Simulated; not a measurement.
# HfNb2CN2: one candidate of a structure search, part 2 of 3

Aim: relax a trial structure of HfNb2CN2 and see where it ends.

DFT PBE, scalar-relativistic, plane waves, PAW.

## Step 3: Rough relaxation on the coarse mesh

The input, input.yaml:

```yaml
crystal:
  lattice:
    - [-1.86009191, 1.86009191, 5.41748722]
    - [1.86009191, -1.86009191, 5.41748722]
    - [1.86009191, 1.86009191, -5.41748722]
  atoms:
    - { symbol: Hf, position: [0.0, 0.0, 0.0] }
    - { symbol: Nb, position: [0.75, 0.25, 0.5] }
    - { symbol: Nb, position: [0.25, 0.75, 0.5] }
    - { symbol: C, position: [0.5, 0.5, 0.0] }
    - { symbol: "N", position: [0.35573101, 0.35573101, 0.0] }
    - { symbol: "N", position: [0.64426899, 0.64426899, 0.0] }
basis:
  ecutwfc: 420
kpoints:
  mp_grid: { grid: [6, 6, 6] }
hamiltonian:
  xc: pbe
scf:
  occupations: { method: gaussian, width: 0.1 }
  lower_state_search: "off"
output:
  forces: true
  stress: true
  eigenvalues: true
relax:
  adjacent_minimum: "off"
  f_tol: 0.04
  max_steps: 70
  cell: { stress_tol: 0.4 }
```

Run with:

```sh
$ dft run input.yaml --threads 1 --pin off --max-ram 2560MiB --backend cpu --events-out ev --progress --plain --runs-dir out
```

What it wrote:

```text
Warning: RAYON_NUM_THREADS=1 ignored (pool sized by the plan → 1); use --threads N
basis.fft_grid_basis auto: the FFT boxes are laid along the combinations [[1, 0, 1], [0, 1, 1], [0, 0, 1]] of the cell's own vectors, 3.720, 3.720 and 6.022 Å long. The dense box has 25×25×45 points. Along the cell's own vectors, as sized, it would have 45×45×45, 3.24 times as many. Of the 16 symmetry operations that the crystal satisfies within crystal.symmetry.tolerance (time reversal apart; of a slab, those that keep its plane) the dense box along the cell's own vectors carries 16, and the one as laid loses 12 of those. basis.fft_grid_basis: typed keeps the cell's own vectors: state it where this run's energies or levels are differenced outside the engine with another run's, or held beside a run that keeps those vectors.
Engine: dft, aarch64-unknown-linux-gnu
Pseudopotentials: kind: paw
Pseudopotential: Hf, paw, valence charge 26, recommended cutoff 420 eV (normal), Hf.paw
Pseudopotential: Nb, paw, valence charge 13, recommended cutoff 420 eV (normal), Nb.paw
Pseudopotential: C, paw, valence charge 4, recommended cutoff 420 eV (normal), C.paw
Pseudopotential: N, paw, valence charge 5, recommended cutoff 420 eV (normal), N.paw
Functional definition: PBE
  parameter kappa = 0.804
  parameter beta = 0.06672455060314922
  exchange = pbe_x(kappa = kappa, mu = beta*pi^2/3)
  correlation = pbe_c(beta = beta)
Crystal: 6 atoms, lattice volume = 74.977 Å³
Basis set: ecut = 420 eV, 1463 PW (Γ), FFT grids on a1+a3, a2+a3, a3, exchange–correlation on 50×50×90 points (8 copies of the dense FFT grid, shifted against one another)
Bands: 40, of which v1, the nominal top of the filled ones, is band 33 counted from 1 (32 counted from 0)
Symmetry: 16 space group operations
Space group: I4/mmm (ITA 139), of the structure as read, at distance tolerance 4.2e-5 Å
k-points: 30 of 216
Non-local potential: Hf, projectors of the file, l = 0: 3, l = 1: 2, l = 2: 2, l = 3: 3
Non-local potential: Nb, projectors of the file, l = 0: 3, l = 1: 2, l = 2: 2, l = 3: 1
Non-local potential: C, projectors of the file, l = 0: 2, l = 1: 2, l = 2: 1
Non-local potential: N, projectors of the file, l = 0: 2, l = 1: 2, l = 2: 1
PAW form: soft (Blöchl's): semilocal exchange-correlation on the pseudo side does not see the compensation charge
PAW one-centre angular grid: Hf, 590 points (default); XC on 64 Gauss nodes
PAW one-centre angular grid: Nb, 590 points (default); XC on 64 Gauss nodes
PAW one-centre angular grid: C, 110 points (default); XC on 64 Gauss nodes
PAW one-centre angular grid: N, 110 points (default); XC on 64 Gauss nodes
Initial density: superposition of atomic densities (neutral atoms: chi_scale 0, normalization atom), corrected by the library's trained network
Initial wavefunctions: pseudopotential atomic-orbital guess
Functional: x = pbe(κ = 0.804, μ = 0.2195149727645171), c = pbe(β = 0.06672455060314922)
SCF iter   1: F=—  HF=-25841.746623 eV  |F-HF|=—  |Δ(HF+E_count)|=         —  Δρ=1.22e-2  dr2=1.52e-1  ethr=1.77e-3  ⟨swp⟩=4.8  Hψ=4090  notcnv=0
preconditioner: auto → Kerker (q_TF=auto, 2.671 Å⁻¹)  [metal: Δε(μ)=0.002 eV  Ē_g=17.065 eV  σ=0.100 eV  W_gap=0.01  n_scr=32 (ndim 8)  ℏωp=33.2 eV  f_vac=0.000  D(μ)=4.73/eV (n_scr^D=52)]
SCF iter   2: F=—  HF=-25841.730174 eV  |F-HF|=—  |Δ(HF+E_count)|=   1.64e-2  Δρ=5.99e-3  dr2=3.26e-2  ethr=2.31e-4  ⟨swp⟩=1.0  Hψ=1440  notcnv=0
SCF iter   3: F=—  HF=-25841.725491 eV  |F-HF|=—  |Δ(HF+E_count)|=   4.68e-3  Δρ=1.29e-3  dr2=1.32e-3  ethr=4.94e-5  ⟨swp⟩=2.0  Hψ=1431  notcnv=0
SCF iter   4: F=—  HF=-25841.725375 eV  |F-HF|=—  |Δ(HF+E_count)|=   1.17e-4  Δρ=3.18e-4  dr2=5.70e-5  ethr=1.99e-6  ⟨swp⟩=2.0  Hψ=1719  notcnv=0
SCF iter   5: F=—  HF=-25841.725357 eV  |F-HF|=—  |Δ(HF+E_count)|=   1.81e-5  Δρ=1.87e-4  dr2=3.27e-5  ethr=8.64e-8  ⟨swp⟩=2.0  Hψ=2139  notcnv=0
SCF iter   6: F=—  HF=-25841.725415 eV  |F-HF|=—  |Δ(HF+E_count)|=   5.86e-5  Δρ=7.60e-5  dr2=5.56e-6  ethr=4.96e-8  ⟨swp⟩=2.0  Hψ=2131  notcnv=0
SCF iter   7: F=—  HF=-25841.725413 eV  |F-HF|=—  |Δ(HF+E_count)|=   2.45e-6  Δρ=1.67e-5  dr2=2.75e-7  ethr=8.42e-9  ⟨swp⟩=2.0  Hψ=2135  notcnv=0
SCF iter   8: F=-25841.725412 eV  HF=-25841.725412 eV  |F-HF|=1.82e-9  |Δ(HF+E_count)|=   1.70e-7  Δρ=2.51e-6  dr2=4.58e-9  ethr=1.52e-10  ⟨swp⟩=8.1  Hψ=4673  notcnv=0
SCF 1 converged in 8 iterations: F = -25841.725412 eV  dr2 = 4.58e-9
relax step   1: F+E_penalty+E_count = -25841.72541247 eV  Δ(F+E_penalty+E_count) = +0.000e0 eV  max|allowed force component| = 4.687e-1 eV/Å  Δτ_max = 0.0000 Å  P = +5.822 GPa  Ω = 74.977 Å³  (8 SCF iters, dr2 threshold 1.00e-7 eV, accepted)
Crystal: 6 atoms, lattice volume = 77.521 Å³
Basis set: ecut = 420 eV, 1527 PW (Γ), FFT grids on a1+a3, a2+a3, a3, exchange–correlation on 50×50×90 points (8 copies of the dense FFT grid, shifted against one another)
Initial density: handed on by an earlier stage of this run
Initial wavefunctions: those handed on with the density
iter 1 solved again at ethr=3.44e-5 eV; its pass at ethr=3.10e-3 eV (dr2=2.27e-2 eV) is discarded
SCF iter   1: F=—  HF=-25841.774711 eV  |F-HF|=—  |Δ(HF+E_count)|=         —  Δρ=4.86e-3  dr2=2.35e-2  ethr=3.44e-5  ⟨swp⟩=1.0  Hψ=5889  notcnv=0
preconditioner: auto → Kerker (q_TF=auto, 2.656 Å⁻¹)  [metal: Δε(μ)=0.095 eV  Ē_g=16.994 eV  σ=0.100 eV  W_gap=0.45  n_scr=32 (ndim 8)  ℏωp=32.7 eV  f_vac=0.000  D(μ)=3.34/eV (n_scr^D=32)]
SCF iter   2: F=—  HF=-25841.771833 eV  |F-HF|=—  |Δ(HF+E_count)|=   2.88e-3  Δρ=2.65e-3  dr2=7.66e-3  ethr=3.44e-5  ⟨swp⟩=1.1  Hψ=1204  notcnv=0
SCF iter   3: F=—  HF=-25841.770468 eV  |F-HF|=—  |Δ(HF+E_count)|=   1.37e-3  Δρ=4.58e-4  dr2=2.55e-4  ethr=1.16e-5  ⟨swp⟩=2.1  Hψ=1435  notcnv=0
SCF iter   4: F=—  HF=-25841.770467 eV  |F-HF|=—  |Δ(HF+E_count)|=   6.36e-7  Δρ=2.45e-4  dr2=2.27e-5  ethr=3.87e-7  ⟨swp⟩=2.0  Hψ=2183  notcnv=0
SCF iter   5: F=—  HF=-25841.770453 eV  |F-HF|=—  |Δ(HF+E_count)|=   1.48e-5  Δρ=9.78e-5  dr2=4.26e-6  ethr=3.44e-8  ⟨swp⟩=2.0  Hψ=1692  notcnv=0
SCF iter   6: F=-25841.770454 eV  HF=-25841.770454 eV  |F-HF|=1.42e-7  |Δ(HF+E_count)|=   1.23e-6  Δρ=2.61e-5  dr2=3.64e-7  ethr=9.09e-10  ⟨swp⟩=4.1  Hψ=5513  notcnv=0
SCF 2 converged in 6 iterations: F = -25841.770454 eV  dr2 = 3.64e-7
relax step   2: F+E_penalty+E_count = -25841.77045376 eV  Δ(F+E_penalty+E_count) = -4.504e-2 eV  max|allowed force component| = 5.329e-2 eV/Å  Δτ_max = 0.0211 Å  P = -1.586 GPa  Ω = 77.521 Å³  energy of the carried Pulay correction = -5.096e-3 eV  (6 SCF iters, dr2 threshold 6.00e-7 eV, accepted)
Crystal: 6 atoms, lattice volume = 77.081 Å³
Basis set: ecut = 420 eV, 1551 PW (Γ), FFT grids on a1+a3, a2+a3, a3, exchange–correlation on 50×50×90 points (8 copies of the dense FFT grid, shifted against one another)
iter 1 solved again at ethr=3.02e-5 eV; its pass at ethr=3.10e-3 eV (dr2=1.99e-2 eV) is discarded
SCF iter   1: F=—  HF=-25841.788188 eV  |F-HF|=—  |Δ(HF+E_count)|=         —  Δρ=3.71e-3  dr2=2.07e-2  ethr=3.02e-5  ⟨swp⟩=1.3  Hψ=5956  notcnv=0
preconditioner: auto → Kerker (q_TF=auto, 2.659 Å⁻¹)  [metal: Δε(μ)=0.077 eV  Ē_g=17.036 eV  σ=0.100 eV  W_gap=0.41  n_scr=32 (ndim 8)  ℏωp=32.8 eV  f_vac=0.000  D(μ)=3.12/eV (n_scr^D=32)]
SCF iter   2: F=—  HF=-25841.785850 eV  |F-HF|=—  |Δ(HF+E_count)|=   2.34e-3  Δρ=1.98e-3  dr2=6.57e-3  ethr=3.02e-5  ⟨swp⟩=1.5  Hψ=1221  notcnv=0
SCF iter   3: F=—  HF=-25841.784876 eV  |F-HF|=—  |Δ(HF+E_count)|=   9.75e-4  Δρ=4.02e-4  dr2=2.56e-4  ethr=9.96e-6  ⟨swp⟩=2.0  Hψ=1740  notcnv=0
SCF iter   4: F=—  HF=-25841.784812 eV  |F-HF|=—  |Δ(HF+E_count)|=   6.42e-5  Δρ=2.45e-4  dr2=4.43e-5  ethr=3.87e-7  ⟨swp⟩=2.0  Hψ=2187  notcnv=0
SCF iter   5: F=—  HF=-25841.784806 eV  |F-HF|=—  |Δ(HF+E_count)|=   5.71e-6  Δρ=8.43e-5  dr2=4.91e-6  ethr=6.71e-8  ⟨swp⟩=2.0  Hψ=1660  notcnv=0
SCF iter   6: F=-25841.784805 eV  HF=-25841.784805 eV  |F-HF|=4.06e-8  |Δ(HF+E_count)|=   4.08e-7  Δρ=1.70e-5  dr2=2.13e-7  ethr=9.09e-10  ⟨swp⟩=4.1  Hψ=5641  notcnv=0
SCF 3 converged in 6 iterations: F = -25841.784805 eV  dr2 = 2.13e-7
relax step   3: F+E_penalty+E_count = -25841.78480542 eV  Δ(F+E_penalty+E_count) = -1.435e-2 eV  max|allowed force component| = 3.040e-2 eV/Å  Δτ_max = 0.0133 Å  P = -0.414 GPa  Ω = 77.081 Å³  energy of the carried Pulay correction = -4.227e-3 eV  (6 SCF iters, dr2 threshold 6.00e-7 eV, accepted)
[... from here on, the SCF cycles and remarks between the steps are left out ...]
relax step   4: F+E_penalty+E_count = -25841.78797338 eV  Δ(F+E_penalty+E_count) = -3.168e-3 eV  max|allowed force component| = 1.295e-1 eV/Å  Δτ_max = 0.0103 Å  P = +0.193 GPa  Ω = 76.870 Å³  energy of the carried Pulay correction = -3.808e-3 eV  (6 SCF iters, dr2 threshold 6.00e-7 eV, accepted)
relax step   5: F+E_penalty+E_count = -25841.79105871 eV  Δ(F+E_penalty+E_count) = -3.085e-3 eV  max|allowed force component| = 1.509e-1 eV/Å  Δτ_max = 0.0084 Å  P = +0.342 GPa  Ω = 76.967 Å³  energy of the carried Pulay correction = -4.001e-3 eV  (6 SCF iters, dr2 threshold 6.00e-7 eV, accepted)
relax step   6: F+E_penalty+E_count = -25841.81415669 eV  Δ(F+E_penalty+E_count) = -2.310e-2 eV  max|allowed force component| = 1.558e-1 eV/Å  Δτ_max = 0.0512 Å  P = +1.291 GPa  Ω = 77.529 Å³  energy of the carried Pulay correction = -5.111e-3 eV  (7 SCF iters, dr2 threshold 6.00e-7 eV, accepted)
relax step   7: F+E_penalty+E_count = -25841.82136807 eV  Δ(F+E_penalty+E_count) = -7.211e-3 eV  max|allowed force component| = 2.829e-1 eV/Å  Δτ_max = 0.0037 Å  P = +0.573 GPa  Ω = 77.902 Å³  energy of the carried Pulay correction = -5.844e-3 eV  (6 SCF iters, dr2 threshold 6.00e-7 eV, accepted)
relax step   8: F+E_penalty+E_count = -25841.89942331 eV  Δ(F+E_penalty+E_count) = -7.806e-2 eV  max|allowed force component| = 8.611e-1 eV/Å  Δτ_max = 0.0236 Å  P = +0.928 GPa  Ω = 78.896 Å³  energy of the carried Pulay correction = -7.780e-3 eV  (8 SCF iters, dr2 threshold 6.00e-7 eV, accepted)
relax step   9: F+E_penalty+E_count = -25842.01607561 eV  Δ(F+E_penalty+E_count) = -1.167e-1 eV  max|allowed force component| = 2.652e-1 eV/Å  Δτ_max = 0.0636 Å  P = +2.218 GPa  Ω = 80.353 Å³  energy of the carried Pulay correction = -1.057e-2 eV  (7 SCF iters, dr2 threshold 6.00e-7 eV, accepted)
relax step  10: F+E_penalty+E_count = -25842.07062945 eV  Δ(F+E_penalty+E_count) = -5.455e-2 eV  max|allowed force component| = 2.805e-1 eV/Å  Δτ_max = 0.0514 Å  P = +0.536 GPa  Ω = 81.813 Å³  energy of the carried Pulay correction = -1.332e-2 eV  (9 SCF iters, dr2 threshold 6.00e-7 eV, accepted)
relax step  11: F+E_penalty+E_count = -25842.35715833 eV  Δ(F+E_penalty+E_count) = -2.865e-1 eV  max|allowed force component| = 1.127e0 eV/Å  Δτ_max = 0.1440 Å  P = -1.222 GPa  Ω = 84.350 Å³  energy of the carried Pulay correction = -1.797e-2 eV  (8 SCF iters, dr2 threshold 6.00e-7 eV, accepted)
relax step  12: F+E_penalty+E_count = -25842.56028014 eV  Δ(F+E_penalty+E_count) = -2.031e-1 eV  max|allowed force component| = 2.330e-1 eV/Å  Δτ_max = 0.1949 Å  P = -1.497 GPa  Ω = 86.998 Å³  energy of the carried Pulay correction = -2.267e-2 eV  (8 SCF iters, dr2 threshold 6.00e-7 eV, accepted)
relax step  13: F+E_penalty+E_count = -25842.58467946 eV  Δ(F+E_penalty+E_count) = -2.440e-2 eV  max|allowed force component| = 3.128e-2 eV/Å  Δτ_max = 0.0440 Å  P = +0.325 GPa  Ω = 85.914 Å³  energy of the carried Pulay correction = -2.077e-2 eV  (7 SCF iters, dr2 threshold 6.00e-7 eV, accepted)
relax step  14: F+E_penalty+E_count = -25842.58536042 eV  Δ(F+E_penalty+E_count) = -6.810e-4 eV  max|allowed force component| = 5.282e-2 eV/Å  Δτ_max = 0.0032 Å  P = -0.122 GPa  Ω = 85.769 Å³  energy of the carried Pulay correction = -2.051e-2 eV  (6 SCF iters, dr2 threshold 6.00e-7 eV, accepted)
relax step  15: F+E_penalty+E_count = -25842.58568306 eV  Δ(F+E_penalty+E_count) = -3.226e-4 eV  max|allowed force component| = 1.930e-3 eV/Å  Δτ_max = 0.0039 Å  P = +0.017 GPa  Ω = 85.884 Å³  energy of the carried Pulay correction = -2.071e-2 eV  (6 SCF iters, dr2 threshold 1.74e-7 eV, accepted)
relax step  16: F+E_penalty+E_count = -25842.62569334 eV  Δ(F+E_penalty+E_count) = -4.001e-2 eV  max|allowed force component| = 5.392e-3 eV/Å  Δτ_max = 0.0000 Å  P = +0.618 GPa  Ω = 85.884 Å³  stress off target by 8.09e-1 GPa  SCF on the basis re-selected at this cell (its energy is not comparable with the rows above)  (6 SCF iters)
relax step  17: F+E_penalty+E_count = -25842.62548288 eV  Δ(F+E_penalty+E_count) = +2.105e-4 eV  max|allowed force component| = 2.387e-2 eV/Å  Δτ_max = 0.0034 Å  P = -0.321 GPa  Ω = 86.540 Å³  energy of the carried Pulay correction = -1.158e-3 eV  (6 SCF iters, dr2 threshold 6.00e-7 eV, accepted)
iter 1 solved again at ethr=1.09e-7 eV; its pass at ethr=3.10e-3 eV (dr2=7.22e-5 eV) is discarded
SCF iter   1: F=—  HF=-25842.626824 eV  |F-HF|=—  |Δ(HF+E_count)|=         —  Δρ=4.26e-5  dr2=5.17e-7  ethr=1.09e-7  ⟨swp⟩=3.0  Hψ=7237  notcnv=0
preconditioner: auto → Kerker (q_TF=auto, 2.608 Å⁻¹)  [metal: Δε(μ)=0.022 eV  Ē_g=9.846 eV  σ=0.100 eV  W_gap=0.12  n_scr=32 (ndim 8)  ℏωp=25.9 eV  f_vac=0.000  D(μ)=3.49/eV (n_scr^D=32)]
SCF iter   2: F=—  HF=-25842.626678 eV  |F-HF|=—  |Δ(HF+E_count)|=   1.46e-4  Δρ=2.18e-5  dr2=1.40e-7  ethr=7.84e-10  ⟨swp⟩=2.0  Hψ=2063  notcnv=0
SCF iter   3: F=—  HF=-25842.626679 eV  |F-HF|=—  |Δ(HF+E_count)|=   3.35e-7  Δρ=6.98e-6  dr2=2.91e-8  ethr=2.12e-10  ⟨swp⟩=2.3  Hψ=1960  notcnv=0
SCF iter   4: F=—  HF=-25842.626679 eV  |F-HF|=—  |Δ(HF+E_count)|=   2.49e-8  Δρ=1.84e-6  dr2=8.06e-9  ethr=4.41e-11  ⟨swp⟩=2.0  Hψ=1483  notcnv=0
iter 5 did not close the SCF: its close was put off for the readings that it lacked (scf_convergence_deferred on its scf_iter line)
SCF iter   5: F=-25842.626679 eV  HF=-25842.626679 eV  |F-HF|=4.40e-10  |Δ(HF+E_count)|=   1.93e-9  Δρ=1.26e-6  dr2=2.05e-9  ethr=1.22e-11  ⟨swp⟩=2.0  Hψ=2104  notcnv=0
SCF iter   6: F=-25842.626679 eV  HF=-25842.626679 eV  |F-HF|=1.46e-11  |Δ(HF+E_count)|=  4.15e-10  Δρ=2.06e-7  dr2=4.54e-11  ethr=3.10e-12  ⟨swp⟩=2.2  Hψ=3781  notcnv=0
SCF 18 converged in 6 iterations: F = -25842.626679 eV  dr2 = 4.54e-11
relax step  18: F+E_penalty+E_count = -25842.62667878 eV  Δ(F+E_penalty+E_count) = -1.196e-3 eV  max|allowed force component| = 2.397e-2 eV/Å  Δτ_max = 0.0000 Å  P = -0.316 GPa  Ω = 86.540 Å³  stress off target by 3.35e-1 GPa  SCF on the basis re-selected at this cell (its energy is not comparable with the rows above)  (6 SCF iters)
basis re-selected at this cell: Δ(F+E_penalty+E_count) = -1.196e-3 eV, ΔP = +0.005 GPa vs the last step (what re-selecting the basis moved, of the pressure what is left beyond the Pulay correction that the steps carried, after the strain that the cell walked since its last selection, with what the two solves' SCF thresholds leave and, on support functions, any second-order correction that the steps lacked; it is no measure of the basis error at this ecutwfc). This SCF's stress stands 3.35e-1 GPa from its target on what of the cell is left free (relax.cell.stress_tol is 4.00e-1 GPa) and its largest allowed force component is 2.40e-2 eV/Å (relax.f_tol is 4.00e-2 eV/Å): within both
SCF converged after 6 iterations
Free energy (F): -25842.626679 eV
Harris-Foulkes:  -25842.626679 eV  (|F-HF|=1.46e-11)
Internal energy: -25842.609247 eV  (E = F + TS)
E sigma→0 (E₀):  -25842.617963 eV
Entropy (-TS):   -0.017432 eV (-2.905 meV/atom)
Fermi energy:    15.122880 eV
--- Per-component energies (eV) ---
  E_band       = -257.282160
  E_kinetic    = 1550.613606
  E_local      = -8002.439247  (includes V_loc(G=0)·N_el)
  E_nonlocal   = -888.232048
  E_hartree    = 3405.098871
  E_xc         = -815.513580
  E_vxc        = -899.468168  (∫ρ·V_xc dr)
  E_paw        = -13423.036277  (= ΣΔE_a)
  E_vpaw       = 1172.045443  (= ΣTr[D̂ρ^β])
  E_aug_tail   = 0.000204  (compensation charges beyond the density's cutoff)
  E_ewald      = -7669.100775
  E_smearing   = -0.017432  (= −TS)
  E_closure    = 0.000000  (closes the sum)
  Σ components = -25842.626679   (vs F -25842.626679, Δ=0.00e0)
--- Forces (eV/Å), atoms counted from 1 ---
  atom   1  Hf     0.00000000     0.00000000     0.00000000
  atom   2  Nb     0.00000000     0.00000000     0.00000000
  atom   3  Nb    -0.00000000    -0.00000000     0.00000000
  atom   4  C     -0.00000000     0.00000000     0.00000000
  atom   5  N     -0.00000000    -0.00000000    -0.02396978
  atom   6  N     -0.00000000    -0.00000000     0.02396978
  max |Σ_I F_I| component: 6.94e-18 eV/Å
--- Stress (GPa, compression-positive) ---
       -0.335347       0.000000       0.000000
        0.000000      -0.335347       0.000000
       -0.000000       0.000000      -0.278519
  P = ⅓ Tr σ = -0.3164 GPa (-3.164 kbar)
--- Band table (eV; the first three rows and the last of 30) ---
  k-point 0: bands = ["-47.8758", "-40.3763", "-39.9739", "-17.1037", "-17.1037", "-16.6538", "-16.3782", "-16.3726", "-16.3726", "-16.1231", "-15.7933", "-15.7933", "-0.9457", "-0.7482", "2.1233", "2.1308", "2.1308", "2.1325", "2.1408", "2.1643", "2.1643", "5.0486", "8.6492", "9.3808", "9.3808", "11.0401", "11.2971", "11.4051", "11.4051", "13.0129", "14.8027", "15.0756", "15.0756", "16.3287", "16.3287", "16.4987", "16.8697", "17.4236", "17.4930", "18.2972"]
  k-point 1: bands = ["-47.8753", "-40.3254", "-40.0235", "-17.2113", "-16.7502", "-16.6004", "-16.3895", "-16.3856", "-16.3681", "-16.2592", "-16.1697", "-15.7430", "-0.4998", "-0.3672", "2.1247", "2.1292", "2.1300", "2.1333", "2.1402", "2.1636", "2.1651", "5.4219", "8.6182", "8.6537", "9.5999", "10.7838", "11.3001", "11.5567", "11.9466", "13.2151", "13.8412", "14.2264", "15.2058", "15.2194", "16.2523", "16.7595", "16.9274", "17.0963", "17.4537", "17.9100"]
  k-point 2: bands = ["-47.8742", "-40.2216", "-40.1209", "-17.4127", "-17.1111", "-16.5019", "-16.4298", "-16.4083", "-16.3434", "-16.2524", "-15.9972", "-15.6433", "0.2750", "0.3778", "2.1272", "2.1277", "2.1281", "2.1345", "2.1397", "2.1651", "2.1664", "5.9630", "8.1404", "9.0013", "9.1434", "9.7245", "10.9264", "11.7570", "11.8022", "13.2983", "13.8284", "13.9914", "14.0660", "15.8909", "16.1848", "16.2213", "16.7765", "16.8045", "18.2348", "18.3005"]
  k-point 29: bands = ["-47.8758", "-40.3763", "-39.9739", "-17.1050", "-17.1050", "-16.5609", "-16.4743", "-16.3708", "-16.3708", "-16.1230", "-15.7936", "-15.7936", "-0.8557", "-0.8082", "2.1237", "2.1311", "2.1312", "2.1312", "2.1408", "2.1643", "2.1643", "4.9396", "8.8567", "9.3945", "9.3945", "10.6306", "11.2911", "11.2911", "11.3044", "14.1815", "14.7593", "15.0683", "15.0683", "15.1439", "16.8018", "16.8018", "16.9157", "17.4409", "17.8304", "17.8381"]
--- Relaxed structure (16 steps of the walk, 16 accepted, 2 SCFs on fresh bases) ---
  F+E_penalty+E_count = -25842.62667878 eV   max|allowed force component| = 2.397e-2 eV/Å   (the final SCF, on the basis selected at the relaxed cell)
  cell:  # Å, volume = 86.5401 Å³
    - [-1.9220987320932916, 1.9220987320932916, 5.856066714673255]
    - [1.9220987320932916, -1.9220987320932916, 5.856066714673255]
    - [1.9220987320932916, 1.9220987320932916, -5.856066714673255]
  atoms:
    - { symbol: Hf, position: [-6.003902520431812e-19, -6.003902520431879e-19, -7.74088399174119e-33] }
    - { symbol: Nb, position: [0.75, 0.24999999999999997, 0.49999999999999994] }
    - { symbol: Nb, position: [0.24999999999999997, 0.75, 0.49999999999999994] }
    - { symbol: C, position: [0.5, 0.5, -2.423277467954244e-35] }
    - { symbol: N, position: [0.31432351140972137, 0.31432351140972137, 3.1365263258894805e-33] }
    - { symbol: N, position: [0.6856764885902787, 0.6856764885902787, 3.2215149574681156e-33] }
```

It took 3.2 min on 1 thread of Arm Neoverse N1, shared host; peak memory 0.5 GiB.

Step by step:

```
step  energy from step 1 (eV/cell)  largest force component (eV/Å)  pressure (GPa)  volume (Å³)
   1                        0.0000                          0.4687            5.82        74.98
   2                       -0.0450                          0.0533           -1.59        77.52
   3                       -0.0594                          0.0304           -0.41        77.08
   4                       -0.0626                          0.1295            0.19        76.87
   5                       -0.0656                          0.1509            0.34        76.97
   6                       -0.0887                          0.1558            1.29        77.53
   7                       -0.0960                          0.2829            0.57        77.90
   8                       -0.1740                          0.8611            0.93        78.90
   9                       -0.2907                          0.2652            2.22        80.35
  10                       -0.3452                          0.2806            0.54        81.81
  11                       -0.6317                          1.1269           -1.22        84.35
  12                       -0.8349                          0.2330           -1.50        87.00
  13                       -0.8593                          0.0313            0.32        85.91
  14                       -0.8599                          0.0528           -0.12        85.77
  15                       -0.8603                          0.0019            0.02        85.88
  16                       -0.9003                          0.0054            0.62        85.88
  17                       -0.9001                          0.0239           -0.32        86.54
  18                       -0.9013                          0.0240           -0.32        86.54
```

Step 1 is the start. Steps 16, 18 each repeat the geometry before them on a plane-wave basis chosen anew, so the energy can jump there without any move.

Lengths and angles in the start's conventional setting:

|  | before | after | change |
| --- | --- | --- | --- |
| a (Å) | 3.720 | 3.844 | +3.3 % |
| b (Å) | 3.720 | 3.844 | +3.3 % |
| c (Å) | 10.835 | 11.712 | +8.1 % |
| volume (Å³/atom) | 12.50 | 14.42 | +15.4 % |
| shortest distance (Å) | 1.563 | 2.064 | +32.1 % |
| space group (0.01 Å) | I4/mmm | I4/mmm | same |


Forces and stress were held to the start's 16 operations: a distortion of lower symmetry was not tested.

(Part 2 of 3 ends here.)
